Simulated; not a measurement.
# In2O3: random packings

The task, for In2O3: see where random packings of this composition relax to.

Program: an electronic-structure code. Level of theory: DFT PBE, scalar-relativistic, plane waves, PAW. These are calculated values, not measurements.

3 further runs of the same task are left out: 3 set aside as unsound or not needed.

### Step 1. The system as given

The structure is trigonal, space group R-3c (No. 167). Conventional cell: a = 5.575 Å, b = 5.575 Å, c = 14.759 Å, α = 90.00°, β = 90.00°, γ = 120.00°. In (site symmetry 3) has 6 O at 2.16 to 2.29 Å as nearest neighbours. O (site symmetry 2) has 4 In at 2.16 to 2.29 Å as nearest neighbours.

Coordinates:

```cif
data_structure
_symmetry_space_group_name_H-M 'P 1'
_symmetry_Int_Tables_number 1
_cell_length_a 5.8791
_cell_length_b 5.8791
_cell_length_c 5.8791
_cell_angle_alpha 56.609
_cell_angle_beta 56.609
_cell_angle_gamma 56.609
_cell_volume 132.43
loop_
_atom_site_label
_atom_site_type_symbol
_atom_site_fract_x
_atom_site_fract_y
_atom_site_fract_z
_atom_site_occupancy
In1 In 0.35719 0.35719 0.35719 1
In2 In 0.14281 0.14281 0.14281 1
In3 In 0.64281 0.64281 0.64281 1
In4 In 0.85719 0.85719 0.85719 1
O1 O 0.54661 0.95339 0.25000 1
O2 O 0.25000 0.54661 0.95339 1
O3 O 0.95339 0.25000 0.54661 1
O4 O 0.45339 0.04661 0.75000 1
O5 O 0.75000 0.45339 0.04661 1
O6 O 0.04661 0.75000 0.45339 1
```

This cell was relaxed beforehand with the same method: volume 13.24 Å³/atom, gap on the mesh 0.97 eV.

Its energy, with the smearing taken to zero, is -25796.4577 eV for the 10-atom cell on a 6×6×6 mesh; differences below count from it.

### Step 2. Cell: atoms packed at random at 1.00 times the crystal's volume

4 In, 6 O were thrown into a skewed cell at random, at 1.00 times a reference volume of the solid, and pushed apart as soft spheres.

The cell holds 4 In, 6 O: a = 5.367 Å, b = 4.816 Å, c = 5.226 Å, α = 100.95°, β = 89.61°, γ = 87.13°.

### Step 3. Relaxing on a coarse mesh

A cheap relaxation: coarse mesh, no symmetry, loose thresholds.

File input.yaml:

```yaml
crystal:
  lattice:
    - [5.365402, 0.128718, 0.024039]
    - [0.128718, 4.790569, -0.478732]
    - [0.024039, -0.478732, 5.203756]
  atoms:
    - { symbol: In, position: [0.1290426354, 0.1614458315, 0.2600421013] }
    - { symbol: In, position: [0.8150057554, 0.7500040371, 0.3004873376] }
    - { symbol: In, position: [0.0895084975, 0.8074181497, 0.750884081] }
    - { symbol: In, position: [0.4499340248, 0.3599319459, 0.8955189926] }
    - { symbol: O, position: [0.4550383429, 0.9472157874, 0.1345536071] }
    - { symbol: O, position: [0.0729016739, 0.5028651473, 0.068737697] }
    - { symbol: O, position: [0.1787328372, 0.387913686, 0.6125792735] }
    - { symbol: O, position: [0.7715509176, 0.1753232607, 0.6494442908] }
    - { symbol: O, position: [0.5292304098, 0.7666436453, 0.6656454791] }
    - { symbol: O, position: [0.5884554445, 0.4210743251, 0.26301003] }
  symmetry: { detect: false }
basis:
  ecutwfc: 420
kpoints:
  mp_grid: { grid: [3, 3, 3], shift: [0.0, 0.0, 0.0] }
hamiltonian:
  xc: pbe
scf:
  occupations: { method: gaussian, width: 0.1 }
  lower_state_search: "off"
output:
  forces: true
  stress: true
  eigenvalues: true
relax:
  adjacent_minimum: "off"
  f_tol: 0.04
  max_steps: 70
  cell: { stress_tol: 0.3 }
```

Run with:

```sh
$ dft run input.yaml --threads 2 --pin off --max-ram 5120MiB --backend cpu --events-out ev --progress --plain --runs-dir out
```

What it wrote, shortened:

```text
Warning: RAYON_NUM_THREADS=2 ignored (pool sized by the plan → 2); use --threads N
[...]
Pseudopotentials: kind: paw
Pseudopotential: In, paw, valence charge 13, recommended cutoff 420 eV (normal), In.paw
Pseudopotential: O, paw, valence charge 6, recommended cutoff 420 eV (normal), O.paw
Functional definition: PBE
[...]
Crystal: 10 atoms, lattice volume = 132.432 Å³
Basis set: ecut = 420 eV, 2583 PW (Γ), exchange–correlation on 72×72×72 points (8 copies of the dense FFT grid, shifted against one another)
Bands: 54, of which v1, the nominal top of the filled ones, is band 44 counted from 1 (43 counted from 0)
Symmetry: 1 space group operations
k-points: 14 of 27 (time reversal used)
[...]
SCF iter   1: F=—  HF=-25784.263312 eV  |F-HF|=—  |Δ(HF+E_count)|=         —  Δρ=9.82e-3  dr2=5.80e-2  ethr=1.77e-3  ⟨swp⟩=5.9  Hψ=3063  notcnv=0  defer=19
[...]
relax step   1: F+E_penalty+E_count = -25784.25368422 eV  Δ(F+E_penalty+E_count) = +0.000e0 eV  max|allowed force component| = 4.454e0 eV/Å  Δτ_max = 0.0000 Å  P = +12.326 GPa  Ω = 132.432 Å³  (8 SCF iters, dr2 threshold 1.00e-7 eV, accepted)
[...]
relax step   7: F+E_penalty+E_count = -25793.87966278 eV  Δ(F+E_penalty+E_count) = -5.908e-1 eV  max|allowed force component| = 4.158e-1 eV/Å  Δτ_max = 0.1950 Å  P = -0.572 GPa  Ω = 139.240 Å³  energy of the carried Pulay correction = -2.546e-2 eV  (8 SCF iters, dr2 threshold 1.00e-6 eV, accepted)
relax step   8: F+E_penalty+E_count = -25794.08725769 eV  Δ(F+E_penalty+E_count) = -2.076e-1 eV  max|allowed force component| = 1.847e-1 eV/Å  Δτ_max = 0.2000 Å  P = +0.692 GPa  Ω = 137.017 Å³  energy of the carried Pulay correction = -1.729e-2 eV  (7 SCF iters, dr2 threshold 1.00e-6 eV, accepted)
```

### Step 4. The output, continued: atoms packed at random at 1.00 times the crystal's volume

Output, continued:

```text
relax step   9: F+E_penalty+E_count = -25794.17950592 eV  Δ(F+E_penalty+E_count) = -9.225e-2 eV  max|allowed force component| = 8.929e-2 eV/Å  Δτ_max = 0.0714 Å  P = -0.383 GPa  Ω = 136.541 Å³  energy of the carried Pulay correction = -1.552e-2 eV  (7 SCF iters, dr2 threshold 1.00e-6 eV, accepted)
relax step  10: F+E_penalty+E_count = -25794.26457775 eV  Δ(F+E_penalty+E_count) = -8.507e-2 eV  max|allowed force component| = 7.467e-2 eV/Å  Δτ_max = 0.0522 Å  P = -0.049 GPa  Ω = 134.849 Å³  energy of the carried Pulay correction = -9.187e-3 eV  (7 SCF iters, dr2 threshold 1.00e-6 eV, accepted)
relax step  11: F+E_penalty+E_count = -25794.23452370 eV  Δ(F+E_penalty+E_count) = +3.005e-2 eV  max|allowed force component| = 2.159e-1 eV/Å  Δτ_max = 0.0509 Å  P = +0.827 GPa  Ω = 133.403 Å³  energy of the carried Pulay correction = -3.710e-3 eV  (7 SCF iters, dr2 threshold 8.26e-7 eV, rejected (line search))
relax step  12: F+E_penalty+E_count = -25794.27257809 eV  Δ(F+E_penalty+E_count) = -8.000e-3 eV  max|allowed force component| = 1.418e-2 eV/Å  Δτ_max = 0.0223 Å  P = -0.057 GPa  Ω = 134.590 Å³  energy of the carried Pulay correction = -8.210e-3 eV  (8 SCF iters, accepted)
relax step  13: F+E_penalty+E_count = -25794.49707337 eV  Δ(F+E_penalty+E_count) = -2.245e-1 eV  max|allowed force component| = 1.749e-2 eV/Å  Δτ_max = 0.0000 Å  P = +1.876 GPa  Ω = 134.590 Å³  stress off target by 3.78e0 GPa  SCF on the basis re-selected at this cell (its energy is not comparable with the rows above)  (6 SCF iters)
relax step  14: F+E_penalty+E_count = -25794.53967689 eV  Δ(F+E_penalty+E_count) = -4.260e-2 eV  max|allowed force component| = 1.699e-2 eV/Å  Δτ_max = 0.0214 Å  P = +0.647 GPa  Ω = 135.429 Å³  energy of the carried Pulay correction = -3.907e-3 eV  (6 SCF iters, dr2 threshold 1.00e-6 eV, accepted)
relax step  15: F+E_penalty+E_count = -25794.54049330 eV  Δ(F+E_penalty+E_count) = -8.164e-4 eV  max|allowed force component| = 3.637e-3 eV/Å  Δτ_max = 0.0055 Å  P = -0.002 GPa  Ω = 135.994 Å³  energy of the carried Pulay correction = -6.430e-3 eV  (5 SCF iters, dr2 threshold 1.00e-6 eV, accepted)
Basis set: ecut = 420 eV, 2659 PW (Γ), exchange–correlation on 90×60×80 points (8 copies of the dense FFT grid, shifted against one another)
iter 1 solved again at ethr=2.40e-8 eV; its pass at ethr=3.10e-3 eV (dr2=2.11e-5 eV) is discarded
SCF iter   1: F=—  HF=-25794.552477 eV  |F-HF|=—  |Δ(HF+E_count)|=         —  Δρ=3.28e-4  dr2=1.70e-5  ethr=2.40e-8  ⟨swp⟩=3.9  Hψ=5079  notcnv=0
preconditioner: auto → LDOS  [insulator: Δε(μ)=1.662 eV  Ē_g=15.482 eV  σ=0.100 eV  W_gap=0.70  n_scr=36 (ndim 8)  ℏωp=29.9 eV  f_vac=0.053  D(μ)=1.53/eV (n_scr^D=4)  ε∞_Penn≈4.7  β→1.0]
SCF iter   2: F=—  HF=-25794.552788 eV  |F-HF|=—  |Δ(HF+E_count)|=   3.11e-4  Δρ=9.09e-5  dr2=7.88e-6  ethr=1.94e-8  ⟨swp⟩=2.0  Hψ=1373  notcnv=0
SCF iter   3: F=—  HF=-25794.552784 eV  |F-HF|=—  |Δ(HF+E_count)|=   4.62e-6  Δρ=5.50e-5  dr2=3.33e-6  ethr=8.96e-9  ⟨swp⟩=2.0  Hψ=1373  notcnv=0
SCF iter   4: F=—  HF=-25794.552783 eV  |F-HF|=—  |Δ(HF+E_count)|=   5.63e-7  Δρ=2.08e-5  dr2=4.61e-7  ethr=3.78e-9  ⟨swp⟩=2.0  Hψ=877  notcnv=0
SCF iter   5: F=—  HF=-25794.552783 eV  |F-HF|=—  |Δ(HF+E_count)|=   9.39e-8  Δρ=4.51e-6  dr2=2.25e-8  ethr=5.24e-10  ⟨swp⟩=2.0  Hψ=964  notcnv=0
SCF iter   6: F=-25794.552783 eV  HF=-25794.552783 eV  |F-HF|=2.40e-10  |Δ(HF+E_count)|=   4.35e-9  Δρ=5.94e-7  dr2=3.53e-10  ethr=4.09e-12  ⟨swp⟩=3.1  Hψ=3041  notcnv=0
SCF 16 converged in 6 iterations: F = -25794.552783 eV  dr2 = 3.53e-10
relax step  16: F+E_penalty+E_count = -25794.55278287 eV  Δ(F+E_penalty+E_count) = -1.229e-2 eV  max|allowed force component| = 3.646e-3 eV/Å  Δτ_max = 0.0000 Å  P = +0.049 GPa  Ω = 135.994 Å³  stress off target by 2.68e-1 GPa  SCF on the basis re-selected at this cell (its energy is not comparable with the rows above)  (6 SCF iters)
basis re-selected at this cell: Δ(F+E_penalty+E_count) = -1.229e-2 eV, ΔP = +0.050 GPa vs the last step (what re-selecting the basis moved, of the pressure what is left beyond the Pulay correction that the steps carried, after the strain that the cell walked since its last selection, with what the two solves' SCF thresholds leave and, on support functions, any second-order correction that the steps lacked; it is no measure of the basis error at this ecutwfc). The dense FFT grid was sized anew with the basis: this SCF ran on 45×30×40 points, the steps before it on 45×30×36, so part of this shift can come from that change (see relax.cell in the input reference). This SCF's stress stands 2.68e-1 GPa from its target on what of the cell is left free (relax.cell.stress_tol is 3.00e-1 GPa) and its largest allowed force component is 3.65e-3 eV/Å (relax.f_tol is 4.00e-2 eV/Å): within both
SCF converged after 6 iterations
Free energy (F): -25794.552783 eV
Harris-Foulkes:  -25794.552783 eV  (|F-HF|=2.40e-10)
Internal energy: -25794.545115 eV  (E = F + TS)
E sigma→0 (E₀):  -25794.548949 eV
Entropy (-TS):   -0.007668 eV (-0.767 meV/atom)
Fermi energy:    8.527417 eV
--- Per-component energies (eV) ---
  E_band       = -51.044238
  E_kinetic    = 2024.796365
  E_local      = -6236.642426  (includes V_loc(G=0)·N_el)
  E_nonlocal   = 1771.780100
  E_hartree    = 2400.910472
  E_xc         = -1296.171409
  E_vxc        = -953.591236  (∫ρ·V_xc dr)
  E_paw        = -17588.780482  (= ΣΔE_a)
  E_vpaw       = -1459.221891  (= ΣTr[D̂ρ^β])
  E_aug_tail   = 0.014427  (compensation charges beyond the density's cutoff)
  E_ewald      = -6870.452162
  E_smearing   = -0.007668  (= −TS)
  E_closure    = 0.000000  (closes the sum)
  Σ components = -25794.552783   (vs F -25794.552783, Δ=0.00e0)
--- Forces (eV/Å), atoms counted from 1 ---
  atom   1  In    -0.00145885    -0.00237123    -0.00171773
  atom   2  In     0.00137631     0.00182060    -0.00294000
  atom   3  In    -0.00020498     0.00172843    -0.00074385
  atom   4  In     0.00058510    -0.00249146     0.00005197
  atom   5  O      0.00062150    -0.00042368    -0.00331999
  atom   6  O      0.00094275     0.00206617     0.00203505
  atom   7  O     -0.00035254    -0.00151931     0.00364649
  atom   8  O     -0.00083200    -0.00015780    -0.00253548
  atom   9  O      0.00064597     0.00290110     0.00287851
  atom  10  O     -0.00132406    -0.00155182     0.00264992
  max |Σ_I F_I| component: 4.88e-6 eV/Å
--- Stress (GPa, compression-positive) ---
        0.248922      -0.053257       0.050585
       -0.053256      -0.216260       0.052625
        0.050584       0.052625       0.112910
  P = ⅓ Tr σ = 0.0485 GPa (0.485 kbar)
--- Band table (eV; the first three rows and the last of 14) ---
  k-point 0: bands = ["-9.3606", "-8.6977", "-8.4391", "-8.3320", "-8.3214", "-8.3142", "-4.5570", "-4.5314", "-4.5288", "-4.3563", "-4.3506", "-4.3472", "-4.3351", "-4.3025", "-4.2762", "-4.2167", "-4.1841", "-4.1800", "-4.1111", "-4.0673", "-4.0521", "-4.0110", "-3.9043", "-3.6946", "-3.2962", "-3.2793", "2.7020", "3.4029", "4.7774", "5.1028", "5.1073", "5.1777", "5.4693", "5.9534", "6.1339", "6.3358", "6.8547", "6.8781", "7.5454", "7.6414", "7.6665", "7.6904", "7.7227", "8.3909", "8.4280", "12.9714", "13.3347", "13.5225", "15.0249", "15.5927", "15.6356", "15.6483", "17.7247", "18.3846"]
  k-point 1: bands = ["-9.2081", "-8.8886", "-8.3824", "-8.3422", "-8.3122", "-8.3089", "-4.5358", "-4.5214", "-4.4995", "-4.4129", "-4.3971", "-4.3400", "-4.3334", "-4.3126", "-4.3087", "-4.2572", "-4.1670", "-4.1514", "-4.1254", "-4.1096", "-4.0585", "-4.0389", "-3.7176", "-3.6190", "-3.4155", "-3.4111", "3.5362", "3.6038", "4.1646", "4.5472", "5.0081", "5.2528", "5.7824", "5.7923", "6.0039", "6.1001", "6.7632", "7.0824", "7.1524", "7.4296", "7.6426", "7.6704", "7.9433", "8.2935", "10.2832", "12.1324", "13.2871", "13.3417", "15.2086", "15.4149", "16.3851", "16.4831", "17.5912", "17.6952"]
  k-point 2: bands = ["-9.1036", "-8.5297", "-8.4748", "-8.4399", "-8.2844", "-8.2210", "-4.5336", "-4.4812", "-4.4430", "-4.4018", "-4.3780", "-4.3355", "-4.3352", "-4.2765", "-4.2526", "-4.2481", "-4.2116", "-4.1986", "-4.1772", "-4.1329", "-4.0500", "-4.0195", "-3.7472", "-3.7049", "-3.6344", "-3.2932", "2.1728", "3.1991", "3.8827", "4.7599", "4.8738", "5.0609", "5.3662", "5.8204", "6.3136", "6.3344", "6.6797", "6.8700", "7.2647", "7.5564", "7.6250", "7.7188", "7.9894", "8.2764", "11.1414", "13.0018", "13.6132", "14.4835", "15.1939", "15.4509", "15.9098", "16.5345", "17.0830", "17.4928"]
  k-point 13: bands = ["-8.9034", "-8.7298", "-8.4484", "-8.3505", "-8.3350", "-8.2875", "-4.5431", "-4.5352", "-4.4219", "-4.3994", "-4.3751", "-4.3388", "-4.3123", "-4.2788", "-4.2594", "-4.2226", "-4.1697", "-4.1454", "-4.1283", "-4.1131", "-4.0422", "-3.9745", "-3.8756", "-3.7196", "-3.6255", "-3.4961", "2.9240", "3.4436", "3.5279", "3.6448", "4.9748", "5.0418", "5.7846", "5.8492", "6.0015", "6.0646", "6.8013", "6.8423", "7.3648", "7.6374", "7.6738", "7.8780", "8.2961", "8.4229", "12.1219", "12.8395", "13.2359", "13.4837", "15.1816", "15.2856", "15.9423", "16.3891", "17.1985", "17.6892"]
--- Relaxed structure (14 steps of the walk, 13 accepted, 2 SCFs on fresh bases) ---
  F+E_penalty+E_count = -25794.55278287 eV   max|allowed force component| = 3.646e-3 eV/Å   (the final SCF, on the basis selected at the relaxed cell)
  cell:  # Å, volume = 135.9938 Å³
    - [6.14268284748664, 0.43562507083908986, 0.00954569108292962]
    - [0.4368537266012545, 4.121203309416, -0.05711231879083378]
    - [-0.02801156623988078, 0.06986281197977884, 5.411641536624207]
  atoms:
    - { symbol: In, position: [0.06315026076542685, 0.23445610268204964, 0.3094141332657976] }
    - { symbol: In, position: [0.6528197632972745, 0.8213384671933002, 0.3097154122680803] }
    - { symbol: In, position: [0.15283243864448165, 0.8213345955173926, 0.8096876983928962] }
    - { symbol: In, position: [0.5631358163424237, 0.2344353367551707, 0.8094079516794291] }
    - { symbol: O, position: [0.35785626045097807, 1.0281956271411052, 0.10453958390606793] }
    - { symbol: O, position: [0.005580518953697556, 0.7330019656174541, 0.16332189875877878] }
    - { symbol: O, position: [0.21028845333131652, 0.32296005697599267, 0.6634740063766784] }
    - { symbol: O, position: [0.8578648452498555, 0.028175685331712302, 0.604534841677372] }
    - { symbol: O, position: [0.5055754647536174, 0.7329662105910006, 0.6633162607709864] }
    - { symbol: O, position: [0.7102967172109284, 0.32297176819482265, 0.16349110290391286] }
```

It took 1.7 min on 2 threads of Arm Neoverse V2, shared host; peak memory 0.42 GiB.

The steps of the relaxation:

```csv
step,energy from step 1 (eV/cell),largest force component (eV/Å),pressure (GPa),volume (Å³)
1,0.0000,4.4544,12.33,132.43
2,-2.5524,2.9030,1.68,140.49
3,-4.7537,1.8822,-1.25,142.12
4,-6.6402,1.3730,-3.05,142.56
5,-8.0768,1.0151,-1.66,140.35
6,-9.0352,0.7504,-0.91,139.87
7,-9.6260,0.4158,-0.57,139.24
8,-9.8336,0.1847,0.69,137.02
9,-9.9258,0.0893,-0.38,136.54
10,-10.0109,0.0747,-0.05,134.85
11x,-9.9808,0.2159,0.83,133.40
12,-10.0189,0.0142,-0.06,134.59
13,-10.2434,0.0175,1.88,134.59
14,-10.2860,0.0170,0.65,135.43
15,-10.2868,0.0036,0.00,135.99
16,-10.2991,0.0036,0.05,135.99
```

Step 1 is the start. Steps 13, 16 repeat the geometry before on a plane-wave basis chosen anew for that cell, so the energy can jump there without any move; the table keeps such jumps. 1 step was tried and not accepted (marked x).

| input's cell | before | after | change |
| --- | --- | --- | --- |
| a (Å) | 5.367 | 6.158 | +14.7 % |
| b (Å) | 4.816 | 4.145 | -13.9 % |
| c (Å) | 5.226 | 5.412 | +3.6 % |
| α (°) | 100.95 | 90.09 | -10.87° |
| β (°) | 89.61 | 90.15 | +0.55° |
| γ (°) | 87.13 | 79.89 | -7.23° |
| volume (Å³/atom) | 13.24 | 13.60 | +2.7 % |

The atom that moved most is O6, by 1.10 Å, apart from the change of the cell.

[end of part 1 of 2]
